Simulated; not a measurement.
# RbBH₄: a line through an energy map, part 2 of 2

How does the energy of RbBH₄ (F-43m, No. 216; 6 atoms in the cell) vary with normal strain along x, at normal strain along y = 15.00 %?

DFT PBE, scalar-relativistic, plane waves, PAW. The steps go on from the part before.

### 9 The run at (7.50 %, 15.00 %)

Input file input.yaml:

```yaml
crystal:
  lattice:
    - [0.0, 3.5150315044, 4.0422862301]
    - [3.7786588672, 0.0, 4.0422862301]
    - [3.7786588672, 3.5150315044, 0.0]
  atoms:
    - { symbol: Rb, position: [0.0, 0.0, 0.0] }
    - { symbol: B, position: [0.5, 0.5, 0.5] }
    - { symbol: H, position: [0.6010972878, 0.6010972878, 0.6010972878] }
    - { symbol: H, position: [0.1967081367, 0.6010972878, 0.6010972878] }
    - { symbol: H, position: [0.6010972878, 0.6010972878, 0.1967081367] }
    - { symbol: H, position: [0.6010972878, 0.1967081367, 0.6010972878] }
basis:
  ecutwfc: 520.0
kpoints:
  mp_grid: { grid: [6, 6, 6] }
hamiltonian:
  xc: pbe
scf:
  occupations: { method: gaussian, width: 0.05 }
output:
  forces: true
  stress: true
  eigenvalues: true
```

Started as:

```bash
$ dft run input.yaml --threads 1 --pin off --max-ram 2048MiB --backend cpu --events-out ev --progress --plain --runs-dir out
```

Log, shortened:

```text
Warning: RAYON_NUM_THREADS=1 ignored (pool sized by the plan → 1); use --threads N
[...]
Pseudopotentials: kind: paw
Pseudopotential: Rb, paw, valence charge 9, recommended cutoff 420 eV (normal), Rb.paw
Pseudopotential: B, paw, valence charge 3, recommended cutoff 420 eV (normal), B.paw
Pseudopotential: H, paw, valence charge 1, recommended cutoff 420 eV (normal), H.paw
Functional definition: PBE
[...]
Crystal: 6 atoms, lattice volume = 107.380 Å³
Basis set: ecut = 520 eV, 2889 PW (Γ), exchange–correlation on 80×90×80 points (8 copies of the dense FFT grid, shifted against one another)
Bands: 14, of which v1, the nominal top of the filled ones, is band 8 counted from 1 (7 counted from 0)
Symmetry: 4 space group operations
Space group: F222 (ITA 22), of the structure as read, at distance tolerance 4.8e-5 Å
k-points: 46 of 216 (time reversal used)
[...]
SCF converged after 6 iterations
Free energy (F): -3488.701358 eV
[...]
E sigma→0 (E₀):  -3488.701358 eV
Fermi energy:    0.870913 eV
[...]
--- Forces (eV/Å), atoms counted from 1 ---
  atom   1  Rb     0.00000000     0.00000000     0.00000000
  atom   2  B      0.00000000     0.00000000     0.00000000
  atom   3  H     -0.78266804    -0.53091410    -1.05441765
  atom   4  H     -0.78266804     0.53091410     1.05441765
  atom   5  H      0.78266804     0.53091410    -1.05441765
  atom   6  H      0.78266804    -0.53091410     1.05441765
[...]
--- Stress (GPa, compression-positive) ---
       -4.817291       0.000000       0.000000
        0.000000      -2.906404       0.000000
        0.000000       0.000000      -6.434067
  P = ⅓ Tr σ = -4.7193 GPa (-47.193 kbar)
--- Band table (eV; the first three rows and the last of 46) ---
  k-point 0: bands = ["-26.2327", "-10.3220", "-10.2900", "-10.2682", "-7.1059", "-2.3276", "-1.9468", "-1.5707", "3.3125", "5.1752", "5.3315", "5.5066", "6.3713"]
[...]
```

Run time: 8.4 s. Hardware: 1 thread of Arm Neoverse V1, shared host; peak memory 0.38 GiB.

On the map this point reads 73 meV/atom.

### 10 Point (11.25 %, 15.00 %)

input.yaml, as its differences from that of step 9:

```diff
@@ -3,4 +3,4 @@
     - [0.0, 3.5150315044, 4.0422862301]
-    - [3.7786588672, 0.0, 4.0422862301]
-    - [3.7786588672, 3.5150315044, 0.0]
+    - [3.9104725486, 0.0, 4.0422862301]
+    - [3.9104725486, 3.5150315044, 0.0]
   atoms:
```

Started as:

```bash
$ dft run input.yaml --threads 1 --pin off --max-ram 2048MiB --backend cpu --events-out ev --progress --plain --runs-dir out
```

Log, shortened:

```text
[...]
SCF converged after 6 iterations
Free energy (F): -3488.576982 eV
[...]
E sigma→0 (E₀):  -3488.576982 eV
Fermi energy:    0.722887 eV
[...]
--- Forces (eV/Å), atoms counted from 1 ---
  atom   1  Rb    -0.00000000     0.00000000     0.00000000
  atom   2  B     -0.00000000     0.00000000     0.00000000
  atom   3  H     -0.97113799    -0.58831634    -1.10786133
  atom   4  H     -0.97113799     0.58831634     1.10786133
  atom   5  H      0.97113799     0.58831634    -1.10786133
  atom   6  H      0.97113799    -0.58831634     1.10786133
[...]
--- Stress (GPa, compression-positive) ---
       -5.795322       0.000000       0.000000
        0.000000      -3.170998      -0.000000
        0.000000      -0.000000      -6.559435
  P = ⅓ Tr σ = -5.1753 GPa (-51.753 kbar)
--- Band table (eV; the first three rows and the last of 46) ---
  k-point 0: bands = ["-26.4331", "-10.5153", "-10.4994", "-10.4634", "-7.1501", "-2.3611", "-2.1777", "-1.6388", "3.0845", "5.0369", "5.1097", "5.3536", "6.1308"]
[...]
```

Wall time 8.1 s (1 thread of Arm Neoverse V1, shared host); peak memory 0.38 GiB.

On the map this point reads 94 meV/atom.

### 11 Variant: xc_grid 4

input.yaml, as its differences from that of step 10:

```diff
@@ -14,2 +14,3 @@
   ecutwfc: 520.0
+  xc_grid: 4
 kpoints:
@@ -22,3 +23,3 @@
   forces: true
+  eigenvalues: true
   stress: true
-  eigenvalues: true
```

Started as:

```bash
$ dft run input.yaml --threads 1 --pin off --max-ram 2048MiB --backend cpu --events-out ev --progress --plain --runs-dir out
```

Log, shortened:

```text
Warning: RAYON_NUM_THREADS=1 ignored (pool sized by the plan → 1); use --threads N
[...]
[... 5 set-up lines as earlier in the session ...]
[...]
Crystal: 6 atoms, lattice volume = 111.126 Å³
Basis set: ecut = 520 eV, 2985 PW (Γ), exchange–correlation on 160×180×160 points (64 copies of the dense FFT grid, shifted against one another)
Bands: 14, of which v1, the nominal top of the filled ones, is band 8 counted from 1 (7 counted from 0)
[... 2 set-up lines as earlier in the session ...]
k-points: 46 of 216 (time reversal used)
[...]
SCF converged after 6 iterations
Free energy (F): -3488.576982 eV
[...]
E sigma→0 (E₀):  -3488.576982 eV
Fermi energy:    0.722888 eV
[...]
--- Forces (eV/Å), atoms counted from 1 ---
  atom   1  Rb    -0.00000000     0.00000000     0.00000000
  atom   2  B     -0.00000000     0.00000000     0.00000000
  atom   3  H     -0.97113794    -0.58831627    -1.10786130
  atom   4  H     -0.97113794     0.58831627     1.10786130
  atom   5  H      0.97113794     0.58831627    -1.10786130
  atom   6  H      0.97113794    -0.58831627     1.10786130
[...]
--- Stress (GPa, compression-positive) ---
       -5.795322       0.000000       0.000000
        0.000000      -3.170998      -0.000000
        0.000000      -0.000000      -6.559434
  P = ⅓ Tr σ = -5.1753 GPa (-51.753 kbar)
--- Band table (eV; the first three rows and the last of 46) ---
  k-point 0: bands = ["-26.4331", "-10.5153", "-10.4994", "-10.4634", "-7.1501", "-2.3611", "-2.1777", "-1.6388", "3.0845", "5.0369", "5.1097", "5.3536", "6.1308"]
[...]
```

It took 10 s on 1 thread of Arm Neoverse V1, shared host; peak memory 0.52 GiB.

```
    run     ending  energy change  pressure (GPa)  gap (eV)  force (eV/Å)  cycles   time
step 10  converged              0            -5.2      4.72          1.59       6  8.1 s
variant  converged   0.0 meV/atom            -5.2      4.72          1.59       6   10 s
```

Changing the numerical grids hardly moves the energy: 0.0 meV/atom.

### 12 Grid point (15.00 %, 15.00 %)

input.yaml, as its differences from that of step 10:

```diff
@@ -3,4 +3,4 @@
     - [0.0, 3.5150315044, 4.0422862301]
-    - [3.9104725486, 0.0, 4.0422862301]
-    - [3.9104725486, 3.5150315044, 0.0]
+    - [4.0422862301, 0.0, 4.0422862301]
+    - [4.0422862301, 3.5150315044, 0.0]
   atoms:
```

Started as:

```bash
$ dft run input.yaml --threads 1 --pin off --max-ram 2048MiB --backend cpu --events-out ev --progress --plain --runs-dir out
```

Log, shortened:

```text
[...]
SCF converged after 6 iterations
Free energy (F): -3488.431446 eV
[...]
E sigma→0 (E₀):  -3488.431446 eV
Fermi energy:    0.582171 eV
[...]
--- Forces (eV/Å), atoms counted from 1 ---
  atom   1  Rb     0.00000000     0.00000000    -0.00000000
  atom   2  B      0.00000000     0.00000000    -0.00000000
  atom   3  H     -1.15390557    -0.63888624    -1.15390557
  atom   4  H     -1.15390557     0.63888624     1.15390557
  atom   5  H      1.15390557     0.63888624    -1.15390557
  atom   6  H      1.15390557    -0.63888624     1.15390557
[...]
--- Stress (GPa, compression-positive) ---
       -6.635174       0.000000       0.000000
       -0.000000      -3.377786       0.000000
        0.000000       0.000000      -6.635174
  P = ⅓ Tr σ = -5.5494 GPa (-55.494 kbar)
--- Band table (eV; the first three rows and the last of 30) ---
  k-point 0: bands = ["-26.6153", "-10.6914", "-10.6914", "-10.6410", "-7.1916", "-2.3912", "-2.3912", "-1.7020", "2.8663", "4.9074", "4.9074", "5.2092", "5.9111"]
[...]
```

Run time: 5.9 s. Hardware: 1 thread of Arm Neoverse V1, shared host; peak memory 0.35 GiB.

Energy on the map's scale: 118 meV/atom.

### 13 What came out

The summary covers parts 1 to 2.

| normal strain along x (%) | step | energy (meV/atom) | slope (meV/atom per %) | pressure (GPa) | band gap on the k-mesh (eV) | largest force on an atom (eV/Å) |
| --- | --- | --- | --- | --- | --- | --- |
| −15.00 | 3 | 87 | −10.4 | 2.0 | 4.55 | 0.66 |
| −11.25 | 4 | 58 | −5.7 | 0.0 | 4.82 | 0.71 |
| −7.50 | 5 | 43 | −2.2 | −1.4 | 5.01 | 0.80 |
| −3.75 | 6 | 40 | 0.3 | −2.6 | 5.13 | 0.93 |
| 0.00 | 7 | 45 | 2.3 | −3.5 | 5.20 | 1.08 |
| 3.75 | 8 | 56 | 3.8 | −4.2 | 5.04 | 1.25 |
| 7.50 | 9 | 73 | 5.0 | −4.7 | 4.88 | 1.42 |
| 11.25 | 10 | 94 | 6.0 | −5.2 | 4.72 | 1.59 |
| 15.00 | 12 | 118 | 6.9 | −5.5 | 4.57 | 1.75 |

Energies count from the relaxed crystal. Slopes come from the forces (and the stress, where the cell changes), not from differences of energies.

```
                                          run       outcome
step 11, run with xc_grid 4 (against step 10)  0.0 meV/atom
```

**Reading.** Along the line the energy is lowest at −3.75 %, 40 meV/atom from the zero. Energies and slopes round the minimum, fitted together, put the minimum at −4.275 %, with a curvature of about 0.62 meV/atom per %². Divided by the reference volume, that is a stiffness of about 68 GPa for this pattern of strain, with the ions clamped. The highest point computed, at 15.00 %, lies 78 meV/atom above the lowest. This is one cut through a surface in two coordinates; the map's lowest point lies off it.

These are semilocal Kohn-Sham gaps, which aren't the measured quantity. Such gaps usually fall short of the measured ones.
